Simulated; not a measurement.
# Th3P4: field gradients as cell or settings change, part 3 of 4

More tests of how the quadrupolar parameters of Th3P4 respond to changes of cell, atoms or settings. The cell is an entry of the Crystallography Open Database (COD). Its positions were relaxed in an earlier run. Planned: a check of lower_state_search with ecutwfc; a check of xc with algorithm; a check of ecutrho_ratio with xc; z stretched by -3 %.

DFT, r2SCAN, plane-wave PAW, default files, scalar-relativistic, as far as a step names no other.

## 4. A check on settings: basis.ecutrho_ratio = 4, hamiltonian.xc = pbesol

input.yaml

```yaml
crystal:
  lattice:
    - [-4.3085, 4.3085, 4.3085]
    - [4.3085, -4.3085, 4.3085]
    - [4.3085, 4.3085, -4.3085]
  atoms:
    - { symbol: Th, position: [0.25, 0.625, 0.375] }
    - { symbol: Th, position: [0.375, 0.25, 0.625] }
    - { symbol: Th, position: [0.75, 0.875, 0.125] }
    - { symbol: Th, position: [0.125, 0.75, 0.875] }
    - { symbol: Th, position: [0.625, 0.375, 0.25] }
    - { symbol: Th, position: [0.875, 0.125, 0.75] }
    - { symbol: P, position: [0.1565712402, 0.1565712402, 0.1565712402] }
    - { symbol: P, position: [0.8434287598, 0.5, 0.0] }
    - { symbol: P, position: [0.5, 0.0, 0.3434287598] }
    - { symbol: P, position: [0.0, 0.8434287598, 0.5] }
    - { symbol: P, position: [0.3434287598, 0.5, 0.0] }
    - { symbol: P, position: [0.6565712402, 0.6565712402, 0.6565712402] }
    - { symbol: P, position: [0.0, 0.3434287598, 0.5] }
    - { symbol: P, position: [0.5, 0.0, 0.8434287598] }
kpoints:
  mp_grid: { grid: [4, 4, 4] }
scf:
  occupations: { method: fermi_dirac, width: 0.02 }
hamiltonian:
  xc: pbesol
  pseudopotentials: { kind: paw }
output:
  forces: true
  stress: true
  populations: true
  efg: { contact_densities: true }
  write_density: true
  write_potential: true
  elf: true
  volumetric_format: npy
basis:
  ecutrho_ratio: 4
```

Command:

```bash
> dft run input.yaml --threads 1 --pin off --max-ram 3072MiB --backend cpu --events-out ev --progress --plain --runs-dir out
```

Log:

```text
Warning: RAYON_NUM_THREADS=1 ignored (pool sized by the plan → 1); use --threads N
Th: projections on atomic orbitals take those of the free atom [Xe 4f14 5d10] 5f0 6s2 6p6 6d2 7s2, of charge +0.00 (hamiltonian.pseudopotentials.projection_atoms); the dataset's partial waves leave at most 9.8e-5 of an orbital's norm unspanned inside its sphere
Th: output.efg is read without spin–orbit coupling, which moves field gradients at and beside such atoms by some per cent and up to a factor of two; PAW files take it under magnetization.noncollinear and magnetization.spin_orbit
Engine: dft, x86_64-unknown-linux-gnu
Pseudopotentials: kind: paw
Pseudopotential: Th, paw, valence charge 12, recommended cutoff 420 eV (normal), Th.paw
Pseudopotential: P, paw, valence charge 5, recommended cutoff 420 eV (normal), P.paw
Functional definition: PBEsol
  exchange = pbesol_x
  correlation = pbesol_c
Crystal: 14 atoms, lattice volume = 319.918 Å³
Basis set: ecut = 420 eV, 6339 PW (Γ), exchange–correlation on 100×100×100 points (8 copies of the dense FFT grid, shifted against one another)
Bands: 70, of which v1, the nominal top of the filled ones, is band 56 counted from 1 (55 counted from 0)
Symmetry: 24 space group operations
Space group: I-43d (ITA 220), of the structure as read, at distance tolerance 6.8e-5 Å
k-points: 8 of 64 (time reversal used)
Non-local potential: Th, projectors of the file, l = 0: 3, l = 1: 2, l = 2: 2, l = 3: 3
Non-local potential: P, projectors of the file, l = 0: 2, l = 1: 2, l = 2: 2
PAW form: soft (Blöchl's): semilocal exchange-correlation on the pseudo side does not see the compensation charge
PAW frozen core: Th, regenerated for the run's functional, and the local potential with it (the file was generated under x = pbe(κ = 0.804, μ = 0.2195149727645171), c = pbe(β = 0.06672455060314922))
PAW frozen core: P, regenerated for the run's functional, and the local potential with it (the file was generated under x = pbe(κ = 0.804, μ = 0.2195149727645171), c = pbe(β = 0.06672455060314922))
PAW one-centre angular grid: Th, 590 points (default); XC on 64 Gauss nodes
PAW one-centre angular grid: P, 110 points (default); XC on 64 Gauss nodes
Initial density: superposition of atomic densities (neutral atoms: chi_scale 0, normalization atom), corrected by the library's trained network
Initial wavefunctions: pseudopotential atomic-orbital guess
Functional: x = pbesol(κ = 0.804, μ = 0.12345679012345678), c = pbesol(β = 0.046)
SCF iter   1: F=—  HF=-84277.536636 eV  |F-HF|=—  |Δ(HF+E_count)|=         —  Δρ=6.52e-3  dr2=8.32e-2  ethr=1.77e-3  ⟨swp⟩=7.5  Hψ=2763  notcnv=0  defer=5
preconditioner: auto → Resta (q_TF=auto, 2.290 Å⁻¹)  ε∞=5.0  [insulator: Δε(μ)=0.149 eV  Ē_g=10.335 eV  σ=0.020 eV  W_gap=0.93  n_scr=54 (ndim 8)  ℏωp=20.8 eV  f_vac=0.000  D(μ)=0.39/eV (n_scr^D=0)  ε∞_Penn≈5.0]
SCF iter   2: F=—  HF=-84277.524409 eV  |F-HF|=—  |Δ(HF+E_count)|=   1.22e-2  Δρ=3.38e-3  dr2=1.62e-2  ethr=7.43e-5  ⟨swp⟩=3.2  Hψ=993  notcnv=0  defer=65
SCF iter   3: F=—  HF=-84277.527619 eV  |F-HF|=—  |Δ(HF+E_count)|=   3.21e-3  Δρ=7.28e-4  dr2=8.74e-4  ethr=1.45e-5  ⟨swp⟩=3.0  Hψ=986  notcnv=0  defer=65
SCF iter   4: F=—  HF=-84277.527800 eV  |F-HF|=—  |Δ(HF+E_count)|=   1.81e-4  Δρ=8.96e-5  dr2=1.91e-5  ethr=7.80e-7  ⟨swp⟩=2.1  Hψ=682  notcnv=0  defer=65
SCF iter   5: F=—  HF=-84277.527703 eV  |F-HF|=—  |Δ(HF+E_count)|=   9.71e-5  Δρ=1.31e-5  dr2=6.75e-7  ethr=1.71e-8  ⟨swp⟩=2.8  Hψ=967  notcnv=0  defer=65
SCF iter   6: F=-84277.527703 eV  HF=-84277.527703 eV  |F-HF|=5.53e-10  |Δ(HF+E_count)|=   1.79e-8  Δρ=2.23e-6  dr2=1.50e-8  ethr=8.93e-11  ⟨swp⟩=24.2  Hψ=4857  notcnv=0
SCF 1 converged in 6 iterations: F = -84277.527703 eV  dr2 = 1.50e-8
SCF converged after 6 iterations
Free energy (F): -84277.527703 eV
Harris-Foulkes:  -84277.527703 eV  (|F-HF|=5.53e-10)
Internal energy: -84277.527276 eV  (E = F + TS)
E sigma→0 (E₀):  -84277.527489 eV
Entropy (-TS):   -0.000427 eV (-0.031 meV/atom)
Fermi energy:    12.578460 eV
--- Per-component energies (eV) ---
  E_band       = 73.114045
  E_kinetic    = 1919.871682
  E_local      = -2320.553786  (includes V_loc(G=0)·N_el)
  E_nonlocal   = 1232.027553
  E_hartree    = 575.876793
  E_xc         = -2812.921811
  E_vxc        = -1563.763951  (∫ρ·V_xc dr)
  E_paw        = -75675.949996  (= ΣΔE_a)
  E_vpaw       = -346.224445  (= ΣTr[D̂ρ^β])
  E_aug_tail   = 0.000020  (compensation charges beyond the density's cutoff)
  E_ewald      = -7197.070471
  E_core_change = 1.192740  (= ΣΔE_core)
  E_smearing   = -0.000427  (= −TS)
  E_closure    = 0.000000  (closes the sum)
  Σ components = -84277.527703   (vs F -84277.527703, Δ=0.00e0)
--- Forces (eV/Å), atoms counted from 1 ---
  atom   1  Th     0.00000000     0.00000000    -0.00000000
  atom   2  Th     0.00000000    -0.00000000     0.00000000
  atom   3  Th     0.00000000    -0.00000000     0.00000000
  atom   4  Th     0.00000000    -0.00000000     0.00000000
  atom   5  Th     0.00000000     0.00000000    -0.00000000
  atom   6  Th     0.00000000    -0.00000000     0.00000000
  atom   7  P      0.06106715     0.06106715     0.06106715
  atom   8  P      0.06106715    -0.06106715    -0.06106715
  atom   9  P     -0.06106715    -0.06106715     0.06106715
  atom  10  P     -0.06106715     0.06106715    -0.06106715
  atom  11  P      0.06106715    -0.06106715    -0.06106715
  atom  12  P      0.06106715     0.06106715     0.06106715
  atom  13  P     -0.06106715     0.06106715    -0.06106715
  atom  14  P     -0.06106715    -0.06106715     0.06106715
  max |Σ_I F_I| component: 1.80e-16 eV/Å
--- Stress (GPa, compression-positive) ---
       -2.486227      -0.000000       0.000000
        0.000000      -2.486227       0.000000
        0.000000       0.000000      -2.486227
  P = ⅓ Tr σ = -2.4862 GPa (-24.862 kbar)
--- PAW observables at the nuclei: V_zz in 10²¹ V/m², potentials from the cell's mean, atoms counted from 1 ---
  atom   1  Th V_zz =    +2.753356   η = 0.0000   by run symmetry: allowed
            electrostatic potential = -20418.292906 V   contact ρ = 31035277.024726 e/Å³
  atom   2  Th V_zz =    +2.753356   η = 0.0000   by run symmetry: allowed
            electrostatic potential = -20418.292906 V   contact ρ = 31035277.024726 e/Å³
  atom   3  Th V_zz =    +2.753356   η = 0.0000   by run symmetry: allowed
            electrostatic potential = -20418.292906 V   contact ρ = 31035277.024726 e/Å³
  atom   4  Th V_zz =    +2.753356   η = 0.0000   by run symmetry: allowed
            electrostatic potential = -20418.292906 V   contact ρ = 31035277.024726 e/Å³
  atom   5  Th V_zz =    +2.753356   η = 0.0000   by run symmetry: allowed
            electrostatic potential = -20418.292906 V   contact ρ = 31035277.024726 e/Å³
  atom   6  Th V_zz =    +2.753356   η = 0.0000   by run symmetry: allowed
            electrostatic potential = -20418.292906 V   contact ρ = 31035277.024726 e/Å³
  atom   7  P  V_zz =    -0.582785   η = 0.0000   by run symmetry: allowed
            electrostatic potential = -1502.856726 V   contact ρ = 15963.084786 e/Å³
  atom   8  P  V_zz =    -0.582785   η = 0.0000   by run symmetry: allowed
            electrostatic potential = -1502.856726 V   contact ρ = 15963.084786 e/Å³
  atom   9  P  V_zz =    -0.582785   η = 0.0000   by run symmetry: allowed
            electrostatic potential = -1502.856726 V   contact ρ = 15963.084786 e/Å³
  atom  10  P  V_zz =    -0.582785   η = 0.0000   by run symmetry: allowed
            electrostatic potential = -1502.856726 V   contact ρ = 15963.084786 e/Å³
  atom  11  P  V_zz =    -0.582785   η = 0.0000   by run symmetry: allowed
            electrostatic potential = -1502.856726 V   contact ρ = 15963.084786 e/Å³
  atom  12  P  V_zz =    -0.582785   η = 0.0000   by run symmetry: allowed
            electrostatic potential = -1502.856726 V   contact ρ = 15963.084786 e/Å³
  atom  13  P  V_zz =    -0.582785   η = 0.0000   by run symmetry: allowed
            electrostatic potential = -1502.856726 V   contact ρ = 15963.084786 e/Å³
  atom  14  P  V_zz =    -0.582785   η = 0.0000   by run symmetry: allowed
            electrostatic potential = -1502.856726 V   contact ρ = 15963.084786 e/Å³
--- Band table (eV; the first three rows and the last of 8) ---
  k-point 0: bands = ["-26.4929", "-26.4518", "-26.4518", "-26.4518", "-26.4366", "-26.4366", "-5.0122", "-5.0122", "-5.0122", "-4.8823", "-4.8787", "-4.8787", "-4.8787", "-4.4794", "-4.4794", "-4.4794", "-4.3879", "-4.3879", "-4.2167", "-4.2167", "-4.2167", "-4.1886", "-4.1886", "-4.1886", "1.5619", "2.7548", "3.8423", "3.8423", "3.8423", "4.0540", "4.0540", "4.0540", "8.2910", "8.2910", "8.2910", "8.5065", "8.5065", "8.8193", "8.8193", "9.9704", "10.1715", "10.1715", "10.1715", "10.4961", "11.3243", "11.3243", "11.3243", "11.5955", "11.5955", "11.5955", "11.8539", "11.8539", "11.8539", "12.2784", "12.2784", "12.2784", "12.6480", "12.6480", "13.2687", "13.2687", "13.2687", "14.0300", "14.3297", "14.3297", "14.3297", "14.8801", "14.8801", "14.8801", "14.9311", "14.9311"]
  k-point 1: bands = ["-26.4861", "-26.4559", "-26.4524", "-26.4523", "-26.4380", "-26.4368", "-5.0486", "-5.0420", "-4.9660", "-4.9534", "-4.7908", "-4.7570", "-4.6995", "-4.6077", "-4.5234", "-4.4669", "-4.4024", "-4.3415", "-4.2760", "-4.2750", "-4.2716", "-4.2222", "-4.1953", "-4.1939", "1.9645", "2.8410", "3.6551", "3.6883", "3.7374", "3.8716", "3.8865", "3.9954", "8.0324", "8.2474", "8.7548", "8.7984", "9.0394", "9.1762", "9.4687", "9.8811", "9.9580", "10.0341", "10.1865", "10.5491", "10.8527", "11.0641", "11.0935", "11.2010", "11.4233", "11.4556", "11.5206", "11.6650", "11.8694", "11.8713", "11.9915", "12.4283", "13.0818", "13.2711", "13.3796", "13.4327", "13.5039", "14.0518", "14.2686", "14.3741", "14.4385", "14.6154", "14.7776", "14.7965", "14.8849", "14.9857"]
  k-point 2: bands = ["-26.4701", "-26.4701", "-26.4529", "-26.4529", "-26.4378", "-26.4378", "-5.0563", "-5.0563", "-4.8735", "-4.8735", "-4.7664", "-4.7664", "-4.5934", "-4.5934", "-4.5650", "-4.5650", "-4.4038", "-4.4038", "-4.3277", "-4.3277", "-4.2650", "-4.2650", "-4.1867", "-4.1867", "2.8258", "2.8258", "3.2419", "3.2419", "3.6488", "3.6488", "3.9242", "3.9242", "8.3379", "8.3379", "8.9636", "8.9636", "9.6104", "9.6104", "9.7819", "9.7819", "10.0306", "10.0306", "10.3358", "10.3358", "10.4545", "10.4545", "11.0634", "11.0634", "11.1613", "11.1613", "11.4085", "11.4085", "11.5041", "11.5041", "12.1991", "12.1991", "13.4238", "13.4238", "13.9255", "13.9255", "13.9839", "13.9839", "14.3627", "14.3627", "14.4765", "14.4765", "14.6666", "14.6666", "15.0521", "15.0521"]
  k-point 7: bands = ["-26.4536", "-26.4536", "-26.4536", "-26.4536", "-26.4536", "-26.4536", "-4.8604", "-4.8604", "-4.8604", "-4.8604", "-4.8604", "-4.8604", "-4.7035", "-4.7035", "-4.3773", "-4.3773", "-4.3773", "-4.3773", "-4.3437", "-4.3437", "-4.3437", "-4.3437", "-4.3437", "-4.3437", "3.2379", "3.2379", "3.2379", "3.2379", "3.2379", "3.2379", "4.0882", "4.0882", "8.8183", "8.8183", "8.8183", "8.8183", "8.8183", "8.8183", "9.5138", "9.5138", "9.5138", "9.5138", "9.5138", "9.5138", "11.1305", "11.1305", "11.1305", "11.1305", "11.1305", "11.1305", "11.5712", "11.5712", "12.4559", "12.4559", "12.4559", "12.4559", "14.0958", "14.0958", "14.0958", "14.0958", "14.0958", "14.0958", "14.7275", "14.7275", "14.7275", "14.7275", "14.7275", "14.7275", "14.7308", "14.7308"]
--- Löwdin populations: 14 sites ---
  site symbol       q [e]
     0     Th     11.7685
     1     Th     11.7685
     2     Th     11.7685
     3     Th     11.7685
     4     Th     11.7685
     5     Th     11.7685
     6      P      5.1264
     7      P      5.1264
     8      P      5.1264
     9      P      5.1264
    10      P      5.1264
    11      P      5.1264
    12      P      5.1264
    13      P      5.1264
  spilling = 0.003371 (of n_electrons = 112.000000)
```

It took 20 s on 1 thread of an x86-64 CPU, shared host; peak memory 0.75 GiB.

The run ends with gap on the mesh 0.18 eV, largest force 0.106 eV/Å, pressure -2.5 GPa.

Beside the values of step 1 (V_zz in 10²¹ V/m²):

| site | atoms | V_zz, r2SCAN relaxed | V_zz, new settings | η, r2SCAN relaxed | η, new settings |
| --- | --- | --- | --- | --- | --- |
| Th | 1, 2, 3, … | 2.42 | 2.75 | 0.00 | 0.00 |
| P | 7, 8, 9, … | -0.48 | -0.58 | 0.00 | 0.00 |

The sizes of the gradients above 0.15 moved by 23 % at P (-0.48 to -0.58).

Axes a, b and c in the maps are those of this run's conventional cell (a, b, c = 8.617, 8.617, 8.617 Å).

Density in a lattice plane of the grid's cell (edges 8.62 and 8.62 Å, at 0.000 of the third edge), which holds Th.

Ten even steps from '0' (0.05 e/Å³) to '9' (1.51 e/Å³):
```
011100012344210012321000
011210012444310001111000
136863111232100000000000
289798310111000000000000
496369410000000000000001
289798310111000000000000
136863111232100000000000
011210012444310001111000
011100012344210012321000
123210001232110013431001
244321000111000012321001
344421001211000011110001
123211136863100000000000
011101389798200000000000
000001496369410000000000
011101389798200000000000
123211136863100000000000
344421001211000011110001
244321000111000012321001
123210001232110013431001
```
Columns run along the first of these edges and rows up along the second, over one cell in 24 and 20 even steps from the bottom left corner. Atoms in the plane (fractional): Th at (0.38, 0.25), Th at (0.12, 0.75).

ELF in the same plane.

Ten even steps from ' ' (0.03) to '@' (0.85):
```
++****++--..::**@@@@@@@@@@%%--....==**++::....--
..::----::....##@@@@@@@@@@%%++....::::::::::::..
..**%%@@%%**::==%%@@@@@@%%##==..  ....::----::  
++@@**--**@@**::==****++==--::......::::--::....
##%%..  ..%%##....::::::....      ....::::::....
++@@**--**@@**::==****++==--::......::::--::....
..**%%@@%%**::==%%@@@@@@%%##==..  ....::----::  
..::----::....##@@@@@@@@@@%%++....::::::::::::..
++****++--..::**@@@@@@@@@@%%--....==**++::....--
%%@@@@@@##==..==##@@@@@@%%**::..::++##++::..::**
@@@@@@@@@@**::..--++****++--....::++**==....--%%
@@@@@@@@@@##....::----::....::::::::::::....++%%
%%@@@@@@%%==::**%%@@%%**..  ::----::....  ..==##
==++****==::**@@**--**@@++....::--::::......::--
..::::::....##%%..  ..%%##....::::::....      ..
==++****==::**@@**--**@@++....::--::::......::--
%%@@@@@@%%==::**%%@@%%**..  ::----::....  ..==##
@@@@@@@@@@##....::----::....::::::::::::....++%%
@@@@@@@@@@**::..--++****++--....::++**==....--%%
%%@@@@@@##==..==##@@@@@@%%**::..::++##++::..::**
```
Columns run along the first of these edges and rows up along the second, over one cell in 24 and 20 even steps from the bottom left corner. Atoms in the plane (fractional): Th at (0.38, 0.25), Th at (0.12, 0.75).

Both are smooth fields of the valence electrons: close to the nuclei they are not physical.

Outside the cores ELF peaks at 0.86 in the shell around P, 0.9 Å from P.

(Continued in part 4 of 4.)
